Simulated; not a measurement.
# ZrH2Br: one candidate of a structure search, part 2 of 3

Where does this trial cell of ZrH2Br go when cell and atoms are let free?

DFT PBE, scalar-relativistic, plane waves, PAW. Earlier steps stand in the parts before.

### Step 4. Spin check on a coarse mesh

File input.yaml:

```yaml
crystal:
  lattice:
    - [3.3618484225, 0.0, 0.0]
    - [-1.6809242112, 2.9114461375, 0.0]
    - [0.0, 0.0, 10.3719586923]
  atoms:
    - { symbol: Zr, position: [0.3333333333, 0.6666666667, 0.75], spin: 1.0 }
    - { symbol: Zr, position: [0.6666666667, 0.3333333333, 0.25], spin: 1.0 }
    - { symbol: H, position: [0.3333333333, 0.6666666667, 0.1661236239] }
    - { symbol: H, position: [0.6666666667, 0.3333333333, 0.6661236239] }
    - { symbol: H, position: [0.6666666667, 0.3333333333, 0.8338763761] }
    - { symbol: H, position: [0.3333333333, 0.6666666667, 0.3338763761] }
    - { symbol: Br, position: [0.0, 0.0, 0.5] }
    - { symbol: Br, position: [0.0, 0.0, 0.0] }
basis:
  ecutwfc: 420
kpoints:
  mp_grid: { grid: [6, 6, 2] }
hamiltonian:
  xc: pbe
scf:
  occupations: { method: gaussian, width: 0.1 }
  lower_state_search: "off"
output:
  forces: true
  stress: true
  eigenvalues: true
  populations: true
magnetization:
  spin_polarized: true
```

On the command line:

```bash
$ dft run input.yaml --threads 1 --pin off --max-ram 2560MiB --backend cpu --events-out ev --progress --plain --runs-dir out
```

Log, shortened:

```text
[...]
SCF converged after 16 iterations
Magnetization: 0.5312 μB (21.2656 up, 20.7344 down)
Absolute magnetization: 0.5326 μB (∫|ρ↑−ρ↓|, with the PAW one-centre terms)
Spin contamination: 0.0029 ħ² per cell (⟨S²⟩ above its minimum at these occupations)
[...]
Free energy (F): -13998.828253 eV
[...]
E sigma→0 (E₀):  -13998.818527 eV
Entropy (-TS):   -0.019452 eV (-2.431 meV/atom)
Fermi energy:    10.397678 eV
[...]
  P = ⅓ Tr σ = 0.0498 GPa (0.498 kbar)
--- Band table (eV; the first three rows and the last of 28) ---
[...]
--- Löwdin populations: 8 sites ---
  site symbol       q [e]    m [muB]
     0     Zr     11.4551     0.2352
     1     Zr     11.4551     0.2352
     2      H      1.1426     0.0031
     3      H      1.1426     0.0031
     4      H      1.1426     0.0031
     5      H      1.1426     0.0031
     6     Br      7.1366     0.0141
     7     Br      7.1366     0.0141
  spilling = 0.005863 (of n_electrons = 42.000000)
```

It took 5.1 s on 1 thread of Intel Xeon 6975P-C (Granite Rapids), shared host; peak memory 0.46 GiB.

Per atom:

```
atom  moment in the atom's sphere (μB)  Löwdin electrons
 Zr1                              0.07             11.46
 Zr2                              0.07             11.46
  H3                              0.00              1.14
  H4                              0.00              1.14
  H5                              0.00              1.14
  H6                              0.00              1.14
 Br7                              0.01              7.14
 Br8                              0.01              7.14
```

The Löwdin counts miss 0.25 of the 42 electrons, which the atomic orbitals do not span, so they are no charges.

The same cell is solved with trial moments on Zr. The largest site moment that stays is 0.07 μB and the cell's total 0.53 μB. The workflow keeps spin only above 0.25 μB on a site, so the next run goes without spin, although a moment survived, so a magnetic state may lie a little lower.

### Step 5. Relaxation on the finer mesh

The end of the coarse run is made exact in the group found at a tolerance of 0.06 Å and reduced to its primitive cell.

File input.yaml:

```yaml
crystal:
  lattice:
    - [3.3618484225, 0.0, 0.0]
    - [-1.6809242112, 2.9114461375, 0.0]
    - [0.0, 0.0, 10.3719586923]
  atoms:
    - { symbol: Zr, position: [0.3333333333, 0.6666666667, 0.75] }
    - { symbol: Zr, position: [0.6666666667, 0.3333333333, 0.25] }
    - { symbol: H, position: [0.3333333333, 0.6666666667, 0.1661236239] }
    - { symbol: H, position: [0.6666666667, 0.3333333333, 0.6661236239] }
    - { symbol: H, position: [0.6666666667, 0.3333333333, 0.8338763761] }
    - { symbol: H, position: [0.3333333333, 0.6666666667, 0.3338763761] }
    - { symbol: Br, position: [0.0, 0.0, 0.5] }
    - { symbol: Br, position: [0.0, 0.0, 0.0] }
basis:
  ecutwfc: 420
kpoints:
  mp_grid: { grid: [12, 12, 4] }
hamiltonian:
  xc: pbe
scf:
  occupations: { method: gaussian, width: 0.1 }
output:
  forces: true
  stress: true
  eigenvalues: true
relax:
  adjacent_minimum: "off"
  f_tol: 0.01
  max_steps: 80
  cell: { stress_tol: 0.05 }
```

On the command line:

```bash
$ dft run input.yaml --threads 1 --pin off --max-ram 2560MiB --backend cpu --events-out ev --progress --plain --runs-dir out
```

Log:

```text
Warning: RAYON_NUM_THREADS=1 ignored (pool sized by the plan → 1); use --threads N
Engine: dft, x86_64-unknown-linux-gnu
Pseudopotentials: kind: paw
Pseudopotential: Zr, paw, valence charge 12, recommended cutoff 420 eV (normal), Zr.paw
Pseudopotential: H, paw, valence charge 1, recommended cutoff 420 eV (normal), H.paw
Pseudopotential: Br, paw, valence charge 7, recommended cutoff 420 eV (normal), Br.paw
Functional definition: PBE
  parameter kappa = 0.804
  parameter beta = 0.06672455060314922
  exchange = pbe_x(kappa = kappa, mu = beta*pi^2/3)
  correlation = pbe_c(beta = beta)
Crystal: 8 atoms, lattice volume = 101.519 Å³
Basis set: ecut = 420 eV, 1979 PW (Γ), exchange–correlation on 48×48×144 points (8 copies of the dense FFT grid, shifted against one another)
Bands: 29, of which v1, the nominal top of the filled ones, is band 21 counted from 1 (20 counted from 0)
Symmetry: 24 space group operations
Space group: P63/mmc (ITA 194), of the structure as read, at distance tolerance 4.7e-5 Å
k-points: 57 of 576
Non-local potential: Zr, projectors of the file, l = 0: 3, l = 1: 2, l = 2: 2, l = 3: 2
Non-local potential: H, projectors of the file, l = 0: 2, l = 1: 1
Non-local potential: Br, projectors of the file, l = 0: 2, l = 1: 2, l = 2: 2
PAW form: soft (Blöchl's): semilocal exchange-correlation on the pseudo side does not see the compensation charge
PAW one-centre angular grid: Zr, 590 points (default); XC on 64 Gauss nodes
PAW one-centre angular grid: H, 110 points (default); XC on 64 Gauss nodes
PAW one-centre angular grid: Br, 110 points (default); XC on 64 Gauss nodes
Initial density: superposition of atomic densities (neutral atoms: chi_scale 0, normalization atom), corrected by the library's trained network
Initial wavefunctions: pseudopotential atomic-orbital guess
Functional: x = pbe(κ = 0.804, μ = 0.2195149727645171), c = pbe(β = 0.06672455060314922)
SCF iter   1: F=—  HF=-13998.857091 eV  |F-HF|=—  |Δ(HF+E_count)|=         —  Δρ=7.49e-3  dr2=1.17e-1  ethr=1.77e-3  ⟨swp⟩=6.3  Hψ=7792  notcnv=0
preconditioner: auto → Kerker (q_TF=auto, 2.355 Å⁻¹)  [metal: Δε(μ)=0.010 eV  Ē_g=7.988 eV  σ=0.100 eV  W_gap=0.05  n_scr=24 (ndim 8)  ℏωp=18.8 eV  f_vac=0.000  D(μ)=4.78/eV (n_scr^D=50)]
SCF iter   2: F=—  HF=-13998.844325 eV  |F-HF|=—  |Δ(HF+E_count)|=   1.28e-2  Δρ=4.62e-3  dr2=5.18e-2  ethr=2.78e-4  ⟨swp⟩=1.0  Hψ=2110  notcnv=0
SCF iter   3: F=—  HF=-13998.833436 eV  |F-HF|=—  |Δ(HF+E_count)|=   1.09e-2  Δρ=8.39e-4  dr2=1.38e-3  ethr=1.23e-4  ⟨swp⟩=2.1  Hψ=2115  notcnv=0
SCF iter   4: F=—  HF=-13998.833103 eV  |F-HF|=—  |Δ(HF+E_count)|=   3.33e-4  Δρ=2.40e-4  dr2=1.70e-4  ethr=3.28e-6  ⟨swp⟩=2.2  Hψ=2274  notcnv=0
SCF iter   5: F=—  HF=-13998.833084 eV  |F-HF|=—  |Δ(HF+E_count)|=   1.85e-5  Δρ=7.57e-5  dr2=7.19e-6  ethr=4.05e-7  ⟨swp⟩=2.1  Hψ=2158  notcnv=0
SCF iter   6: F=—  HF=-13998.833066 eV  |F-HF|=—  |Δ(HF+E_count)|=   1.86e-5  Δρ=1.56e-5  dr2=2.95e-7  ethr=1.71e-8  ⟨swp⟩=2.5  Hψ=2412  notcnv=0  defer=4
SCF iter   7: F=-13998.833066 eV  HF=-13998.833066 eV  |F-HF|=1.64e-9  |Δ(HF+E_count)|=   2.55e-8  Δρ=3.31e-6  dr2=9.85e-9  ethr=2.38e-10  ⟨swp⟩=10.1  Hψ=8352  notcnv=0
SCF 1 converged in 7 iterations: F = -13998.833066 eV  dr2 = 9.85e-9
relax step   1: F+E_penalty+E_count = -13998.83306571 eV  Δ(F+E_penalty+E_count) = +0.000e0 eV  max|allowed force component| = 3.497e-2 eV/Å  Δτ_max = 0.0000 Å  P = -0.085 GPa  Ω = 101.519 Å³  (7 SCF iters, dr2 threshold 1.00e-7 eV, accepted)
Crystal: 8 atoms, lattice volume = 101.424 Å³
Initial density: handed on by an earlier stage of this run
Initial wavefunctions: those handed on with the density
iter 1 solved again at ethr=1.42e-5 eV; its pass at ethr=3.10e-3 eV (dr2=5.98e-3 eV) is discarded
SCF iter   1: F=—  HF=-13998.825381 eV  |F-HF|=—  |Δ(HF+E_count)|=         —  Δρ=2.34e-3  dr2=6.26e-3  ethr=1.42e-5  ⟨swp⟩=2.0  Hψ=8266  notcnv=0
preconditioner: auto → Kerker (q_TF=auto, 2.355 Å⁻¹)  [metal: Δε(μ)=0.012 eV  Ē_g=7.896 eV  σ=0.100 eV  W_gap=0.07  n_scr=24 (ndim 8)  ℏωp=18.8 eV  f_vac=0.000  D(μ)=4.31/eV (n_scr^D=38)]
SCF iter   2: F=—  HF=-13998.824687 eV  |F-HF|=—  |Δ(HF+E_count)|=   6.95e-4  Δρ=1.33e-3  dr2=2.28e-3  ethr=1.42e-5  ⟨swp⟩=1.3  Hψ=1694  notcnv=0
SCF iter   3: F=—  HF=-13998.824227 eV  |F-HF|=—  |Δ(HF+E_count)|=   4.60e-4  Δρ=1.37e-4  dr2=5.37e-5  ethr=5.42e-6  ⟨swp⟩=2.0  Hψ=2221  notcnv=0
SCF iter   4: F=—  HF=-13998.824190 eV  |F-HF|=—  |Δ(HF+E_count)|=   3.66e-5  Δρ=4.69e-5  dr2=4.91e-6  ethr=1.28e-7  ⟨swp⟩=2.2  Hψ=2418  notcnv=0
iter 5 did not close the SCF: its close was put off for the readings that it lacked (scf_convergence_deferred on its scf_iter line)
SCF iter   5: F=-13998.824189 eV  HF=-13998.824189 eV  |F-HF|=1.15e-8  |Δ(HF+E_count)|=   1.00e-6  Δρ=1.24e-5  dr2=1.77e-7  ethr=1.17e-8  ⟨swp⟩=2.2  Hψ=2336  notcnv=0
SCF iter   6: F=-13998.824189 eV  HF=-13998.824189 eV  |F-HF|=1.49e-9  |Δ(HF+E_count)|=   4.71e-8  Δρ=2.46e-6  dr2=7.18e-9  ethr=4.21e-10  ⟨swp⟩=3.6  Hψ=6601  notcnv=0
SCF 2 converged in 6 iterations: F = -13998.824189 eV  dr2 = 7.18e-9
relax step   2: F+E_penalty+E_count = -13998.82418912 eV  Δ(F+E_penalty+E_count) = +8.877e-3 eV  max|allowed force component| = 1.474e-1 eV/Å  Δτ_max = 0.0314 Å  P = +0.062 GPa  Ω = 101.424 Å³  energy of the carried Pulay correction = +5.021e-5 eV  (6 SCF iters, dr2 threshold 3.40e-7 eV, rejected (line search))
Crystal: 8 atoms, lattice volume = 101.456 Å³
iter 1 solved again at ethr=9.04e-6 eV; its pass at ethr=3.10e-3 eV (dr2=3.80e-3 eV) is discarded
SCF iter   1: F=—  HF=-13998.834525 eV  |F-HF|=—  |Δ(HF+E_count)|=         —  Δρ=1.90e-3  dr2=3.83e-3  ethr=9.04e-6  ⟨swp⟩=1.7  Hψ=8111  notcnv=0
preconditioner: auto → Kerker (q_TF=auto, 2.355 Å⁻¹)  [metal: Δε(μ)=0.002 eV  Ē_g=7.906 eV  σ=0.100 eV  W_gap=0.01  n_scr=24 (ndim 8)  ℏωp=18.8 eV  f_vac=0.000  D(μ)=4.48/eV (n_scr^D=50)]
SCF iter   2: F=—  HF=-13998.834105 eV  |F-HF|=—  |Δ(HF+E_count)|=   4.20e-4  Δρ=1.08e-3  dr2=1.37e-3  ethr=9.04e-6  ⟨swp⟩=1.1  Hψ=1660  notcnv=0
SCF iter   3: F=—  HF=-13998.833830 eV  |F-HF|=—  |Δ(HF+E_count)|=   2.75e-4  Δρ=1.05e-4  dr2=2.67e-5  ethr=3.26e-6  ⟨swp⟩=2.0  Hψ=2235  notcnv=0
SCF iter   4: F=—  HF=-13998.833806 eV  |F-HF|=—  |Δ(HF+E_count)|=   2.38e-5  Δρ=3.28e-5  dr2=2.38e-6  ethr=6.35e-8  ⟨swp⟩=2.1  Hψ=2411  notcnv=0
SCF iter   5: F=—  HF=-13998.833802 eV  |F-HF|=—  |Δ(HF+E_count)|=   3.71e-6  Δρ=9.16e-6  dr2=1.26e-7  ethr=5.66e-9  ⟨swp⟩=2.4  Hψ=2424  notcnv=0
SCF iter   6: F=—  HF=-13998.833802 eV  |F-HF|=—  |Δ(HF+E_count)|=   1.37e-8  Δρ=2.12e-6  dr2=5.42e-9  ethr=3.00e-10  ⟨swp⟩=2.1  Hψ=2390  notcnv=0
SCF iter   7: F=—  HF=-13998.833802 eV  |F-HF|=—  |Δ(HF+E_count)|=   1.79e-9  Δρ=4.55e-7  dr2=2.11e-10  ethr=1.29e-11  ⟨swp⟩=2.0  Hψ=2376  notcnv=0
SCF iter   8: F=-13998.833802 eV  HF=-13998.833802 eV  |F-HF|=3.64e-12  |Δ(HF+E_count)|=  1.15e-10  Δρ=8.96e-8  dr2=6.47e-12  ethr=1.00e-12  ⟨swp⟩=5.1  Hψ=6197  notcnv=0
SCF 3 converged in 8 iterations: F = -13998.833802 eV  dr2 = 6.47e-12
relax step   3: F+E_penalty+E_count = -13998.83380206 eV  Δ(F+E_penalty+E_count) = -7.363e-4 eV  max|allowed force component| = 1.684e-3 eV/Å  Δτ_max = 0.0061 Å  P = -0.039 GPa  Ω = 101.456 Å³  energy of the carried Pulay correction = +3.316e-5 eV  (8 SCF iters, accepted)
Crystal: 8 atoms, lattice volume = 101.418 Å³
iter 1 solved again at ethr=3.22e-8 eV; its pass at ethr=3.10e-3 eV (dr2=1.35e-5 eV) is discarded
SCF iter   1: F=—  HF=-13998.833856 eV  |F-HF|=—  |Δ(HF+E_count)|=         —  Δρ=5.58e-5  dr2=1.31e-5  ethr=3.22e-8  ⟨swp⟩=1.7  Hψ=6625  notcnv=0
preconditioner: auto → Kerker (q_TF=auto, 2.355 Å⁻¹)  [metal: Δε(μ)=0.009 eV  Ē_g=7.885 eV  σ=0.100 eV  W_gap=0.05  n_scr=24 (ndim 8)  ℏωp=18.8 eV  f_vac=0.000  D(μ)=4.41/eV (n_scr^D=38)]
SCF iter   2: F=—  HF=-13998.833833 eV  |F-HF|=—  |Δ(HF+E_count)|=   2.27e-5  Δρ=3.58e-5  dr2=6.21e-6  ethr=3.13e-8  ⟨swp⟩=1.0  Hψ=1653  notcnv=0
SCF iter   3: F=—  HF=-13998.833830 eV  |F-HF|=—  |Δ(HF+E_count)|=   2.56e-6  Δρ=8.58e-6  dr2=1.71e-7  ethr=1.48e-8  ⟨swp⟩=2.1  Hψ=2141  notcnv=0
SCF iter   4: F=—  HF=-13998.833830 eV  |F-HF|=—  |Δ(HF+E_count)|=   5.34e-8  Δρ=2.05e-6  dr2=8.67e-9  ethr=4.06e-10  ⟨swp⟩=2.0  Hψ=2364  notcnv=0
iter 5 did not close the SCF: its close was put off for the readings that it lacked (scf_convergence_deferred on its scf_iter line)
SCF iter   5: F=-13998.833830 eV  HF=-13998.833830 eV  |F-HF|=1.46e-10  |Δ(HF+E_count)|=  8.73e-11  Δρ=6.13e-7  dr2=3.65e-10  ethr=2.06e-11  ⟨swp⟩=2.0  Hψ=2395  notcnv=0
SCF iter   6: F=-13998.833830 eV  HF=-13998.833830 eV  |F-HF|=1.82e-12  |Δ(HF+E_count)|=  2.00e-10  Δρ=1.09e-7  dr2=1.10e-11  ethr=1.00e-12  ⟨swp⟩=2.5  Hψ=5434  notcnv=0
SCF 4 converged in 6 iterations: F = -13998.833830 eV  dr2 = 1.10e-11
relax step   4: F+E_penalty+E_count = -13998.83383018 eV  Δ(F+E_penalty+E_count) = -2.812e-5 eV  max|allowed force component| = 1.273e-3 eV/Å  Δτ_max = 0.0002 Å  P = -0.011 GPa  Ω = 101.418 Å³  energy of the carried Pulay correction = +5.341e-5 eV  (6 SCF iters, dr2 threshold 6.60e-9 eV, accepted)
Initial wavefunctions: pseudopotential atomic-orbital guess (no wavefunctions were taken with the density)
iter 1 solved again at ethr=4.84e-8 eV; its pass at ethr=3.10e-3 eV (dr2=2.03e-5 eV) is discarded
SCF iter   1: F=—  HF=-13998.833798 eV  |F-HF|=—  |Δ(HF+E_count)|=         —  Δρ=5.41e-6  dr2=3.28e-9  ethr=4.84e-8  ⟨swp⟩=4.1  Hψ=13099  notcnv=0
eigensolver tolerance schedule: the retry pair's looser diagonalisation over-reported the residual by 6193.67 of it (diagonalisation noise at 0.11 of the residual, at the tolerance the schedule requests for it); recorded, not acted on — ethr = c·dr2/N_el stays at c = 1.0e-1
preconditioner: auto → Kerker (q_TF=auto, 2.355 Å⁻¹)  [metal: Δε(μ)=0.009 eV  Ē_g=7.887 eV  σ=0.100 eV  W_gap=0.05  n_scr=24 (ndim 8)  ℏωp=18.8 eV  f_vac=0.000  D(μ)=4.42/eV (n_scr^D=38)]
SCF iter   2: F=—  HF=-13998.833778 eV  |F-HF|=—  |Δ(HF+E_count)|=   1.98e-5  Δρ=2.77e-6  dr2=7.89e-10  ethr=7.81e-12  ⟨swp⟩=3.4  Hψ=3625  notcnv=0
iter 3 did not close the SCF: its close was put off for the readings that it lacked (scf_convergence_deferred on its scf_iter line)
SCF iter   3: F=-13998.833778 eV  HF=-13998.833778 eV  |F-HF|=1.27e-10  |Δ(HF+E_count)|=   6.36e-9  Δρ=4.37e-7  dr2=2.85e-11  ethr=1.88e-12  ⟨swp⟩=2.0  Hψ=2337  notcnv=0
iter 4 did not close the SCF: its close was put off for the readings that it lacked (scf_convergence_deferred on its scf_iter line)
SCF iter   4: F=-13998.833778 eV  HF=-13998.833778 eV  |F-HF|=0.00e0  |Δ(HF+E_count)|=  1.35e-10  Δρ=9.61e-8  dr2=4.56e-12  ethr=1.00e-12  ⟨swp⟩=1.1  Hψ=1657  notcnv=0
iter 5 did not close the SCF: its close was put off for the readings that it lacked (scf_convergence_deferred on its scf_iter line)
SCF iter   5: F=-13998.833778 eV  HF=-13998.833778 eV  |F-HF|=9.09e-12  |Δ(HF+E_count)|=  9.09e-12  Δρ=1.83e-8  dr2=2.90e-13  ethr=1.00e-12  ⟨swp⟩=1.1  Hψ=1657  notcnv=0
iter 6 did not close the SCF: its close was put off for the readings that it lacked (scf_convergence_deferred on its scf_iter line)
SCF iter   6: F=-13998.833778 eV  HF=-13998.833778 eV  |F-HF|=3.64e-12  |Δ(HF+E_count)|=  7.28e-12  Δρ=3.28e-9  dr2=1.23e-14  ethr=1.00e-12  ⟨swp⟩=1.1  Hψ=1661  notcnv=0
SCF iter   7: F=-13998.833778 eV  HF=-13998.833778 eV  |F-HF|=3.64e-12  |Δ(HF+E_count)|=  3.64e-12  Δρ=6.13e-10  dr2=1.22e-15  ethr=1.00e-12  ⟨swp⟩=2.3  Hψ=4495  notcnv=0
SCF 5 converged in 7 iterations: F = -13998.833778 eV  dr2 = 1.22e-15
relax step   5: F+E_penalty+E_count = -13998.83377803 eV  Δ(F+E_penalty+E_count) = +5.215e-5 eV  max|allowed force component| = 1.330e-3 eV/Å  Δτ_max = 0.0000 Å  P = -0.012 GPa  Ω = 101.418 Å³  stress off target by 2.25e-2 GPa  SCF on the basis re-selected at this cell (its energy is not comparable with the rows above)  (7 SCF iters)
basis re-selected at this cell: Δ(F+E_penalty+E_count) = +5.215e-5 eV, ΔP = -0.000 GPa vs the last step (what re-selecting the basis moved, of the pressure what is left beyond the Pulay correction that the steps carried, after the strain that the cell walked since its last selection, with what the two solves' SCF thresholds leave and, on support functions, any second-order correction that the steps lacked; it is no measure of the basis error at this ecutwfc). This SCF's stress stands 2.25e-2 GPa from its target on what of the cell is left free (relax.cell.stress_tol is 5.00e-2 GPa) and its largest allowed force component is 1.33e-3 eV/Å (relax.f_tol is 1.00e-2 eV/Å): within both
SCF converged after 7 iterations
Free energy (F): -13998.833778 eV
Harris-Foulkes:  -13998.833778 eV  (|F-HF|=3.64e-12)
Internal energy: -13998.811699 eV  (E = F + TS)
E sigma→0 (E₀):  -13998.822739 eV
Entropy (-TS):   -0.022079 eV (-2.760 meV/atom)
Fermi energy:    10.426213 eV
--- Per-component energies (eV) ---
  E_band       = -240.084401
  E_kinetic    = 986.246337
  E_local      = -1790.191667  (includes V_loc(G=0)·N_el)
  E_nonlocal   = 305.199861
  E_hartree    = 540.243267
  E_xc         = -888.283381
  E_vxc        = -636.041382  (∫ρ·V_xc dr)
  E_paw        = -10403.051959  (= ΣΔE_a)
  E_vpaw       = -185.779556  (= ΣTr[D̂ρ^β])
  E_aug_tail   = -0.004526  (compensation charges beyond the density's cutoff)
  E_ewald      = -2748.969631
  E_smearing   = -0.022079  (= −TS)
  E_closure    = -0.000000  (closes the sum)
  Σ components = -13998.833778   (vs F -13998.833778, Δ=0.00e0)
--- Forces (eV/Å), atoms counted from 1 ---
  atom   1  Zr     0.00000000    -0.00000000     0.00000000
  atom   2  Zr    -0.00000000     0.00000000     0.00000000
  atom   3  H     -0.00000000     0.00000000    -0.00132956
  atom   4  H      0.00000000     0.00000000    -0.00132956
  atom   5  H     -0.00000000     0.00000000     0.00132956
  atom   6  H     -0.00000000     0.00000000     0.00132956
  atom   7  Br     0.00000000    -0.00000000     0.00000000
  atom   8  Br    -0.00000000     0.00000000     0.00000000
  max |Σ_I F_I| component: 1.73e-17 eV/Å
--- Stress (GPa, compression-positive) ---
       -0.006078       0.000000       0.000000
        0.000000      -0.006078       0.000000
        0.000000       0.000000      -0.022498
  P = ⅓ Tr σ = -0.0116 GPa (-0.116 kbar)
--- Band table (eV; the first three rows and the last of 57) ---
  k-point 0: bands = ["-39.2409", "-39.2408", "-17.4291", "-17.4205", "-16.9229", "-16.9229", "-16.9229", "-16.9229", "-6.0966", "-5.9502", "1.6281", "3.2179", "4.2529", "7.0201", "8.8723", "8.8723", "8.9506", "9.0113", "9.0113", "10.6176", "10.6176", "11.0286", "11.0286", "11.0344", "11.9608", "12.4786", "12.4786", "12.5980", "12.8123"]
  k-point 1: bands = ["-39.2409", "-39.2408", "-17.4278", "-17.4217", "-16.9229", "-16.9229", "-16.9229", "-16.9229", "-6.0759", "-5.9724", "1.7715", "2.7702", "4.8059", "6.5722", "8.8901", "8.8901", "8.9878", "8.9878", "9.3456", "10.6764", "10.6764", "10.7126", "10.9654", "10.9654", "12.1208", "12.5304", "12.5304", "12.5316", "12.7651"]
  k-point 2: bands = ["-39.2408", "-39.2408", "-17.4248", "-17.4248", "-16.9229", "-16.9229", "-16.9229", "-16.9229", "-6.0249", "-6.0249", "2.1780", "2.1780", "5.7069", "5.7069", "8.9361", "8.9361", "8.9361", "8.9361", "10.0573", "10.0573", "10.8188", "10.8188", "10.8188", "10.8188", "12.3567", "12.3567", "12.6499", "12.6499", "12.6499"]
  k-point 56: bands = ["-39.1802", "-39.1802", "-17.3246", "-17.3246", "-17.3086", "-17.3086", "-17.2496", "-17.2496", "-4.8390", "-4.8390", "4.0006", "4.0006", "4.5757", "4.5757", "5.8636", "5.8636", "6.5177", "6.5177", "7.8741", "7.8741", "10.3703", "10.3703", "12.3220", "12.3220", "12.5131", "12.5131", "15.1602", "15.1602", "15.1886"]
--- Relaxed structure (4 steps of the walk, 3 accepted, 1 SCFs on fresh bases) ---
  F+E_penalty+E_count = -13998.83377803 eV   max|allowed force component| = 1.330e-3 eV/Å   (the final SCF, on the basis selected at the relaxed cell)
  cell:  # Å, volume = 101.4182 Å³
    - [3.3641144970909727, -2.8886934978798916e-11, 0.0]
    - [-1.6820572485204695, 2.9134086157347365, 0.0]
    - [0.0, 0.0, 10.34769281756046]
  atoms:
    - { symbol: Zr, position: [0.3333333333333333, 0.6666666666666666, 0.7500000000000002] }
    - { symbol: Zr, position: [0.6666666666666667, 0.33333333333333337, 0.25] }
    - { symbol: H, position: [0.3333333333333333, 0.6666666666666666, 0.1666919331663972] }
    - { symbol: H, position: [0.6666666666666667, 0.33333333333333337, 0.6666919331663973] }
    - { symbol: H, position: [0.6666666666666667, 0.33333333333333337, 0.8333080668336029] }
    - { symbol: H, position: [0.3333333333333333, 0.6666666666666666, 0.3333080668336028] }
    - { symbol: Br, position: [4.691559964557026e-35, -1.0077582620136679e-35, 0.5] }
    - { symbol: Br, position: [5.097909754322449e-35, -7.321320706769385e-36, -2.057974863190959e-20] }
```

Wall time 26 s (1 thread of Intel Xeon 6975P-C (Granite Rapids), shared host); peak memory 0.5 GiB.

The steps of the relaxation:

| step | E - E(step 1) (eV/cell) | largest force component (eV/Å) | pressure (GPa) | volume (Å³) |
| --- | --- | --- | --- | --- |
| 1 | 0.0000 | 0.0350 | -0.09 | 101.52 |
| 2 | 0.0089 | 0.1474 | 0.06 | 101.42 |
| 3 | -0.0007 | 0.0017 | -0.04 | 101.46 |
| 4 | -0.0008 | 0.0013 | -0.01 | 101.42 |
| 5 | -0.0007 | 0.0013 | -0.01 | 101.42 |

Step 1 is the start. Step 5 repeats the geometry before it on a plane-wave basis chosen anew for that cell, so its energy need not be comparable with the rows above. Step 2 was tried and not accepted.

|  | before | after | change |
| --- | --- | --- | --- |
| a (Å) | 3.362 | 3.364 | +0.1 % |
| b (Å) | 3.362 | 3.364 | +0.1 % |
| c (Å) | 10.372 | 10.348 | -0.2 % |
| volume (Å³/atom) | 12.69 | 12.68 | -0.1 % |
| shortest distance (Å) | 1.740 | 1.724 | -0.9 % |
| space group (0.01 Å) | P6_3/mmc | P6_3/mmc | same |

The run keeps the 24 symmetry operations of the start, so it could not have lowered the symmetry.

(Part 2 of 3 ends here.)
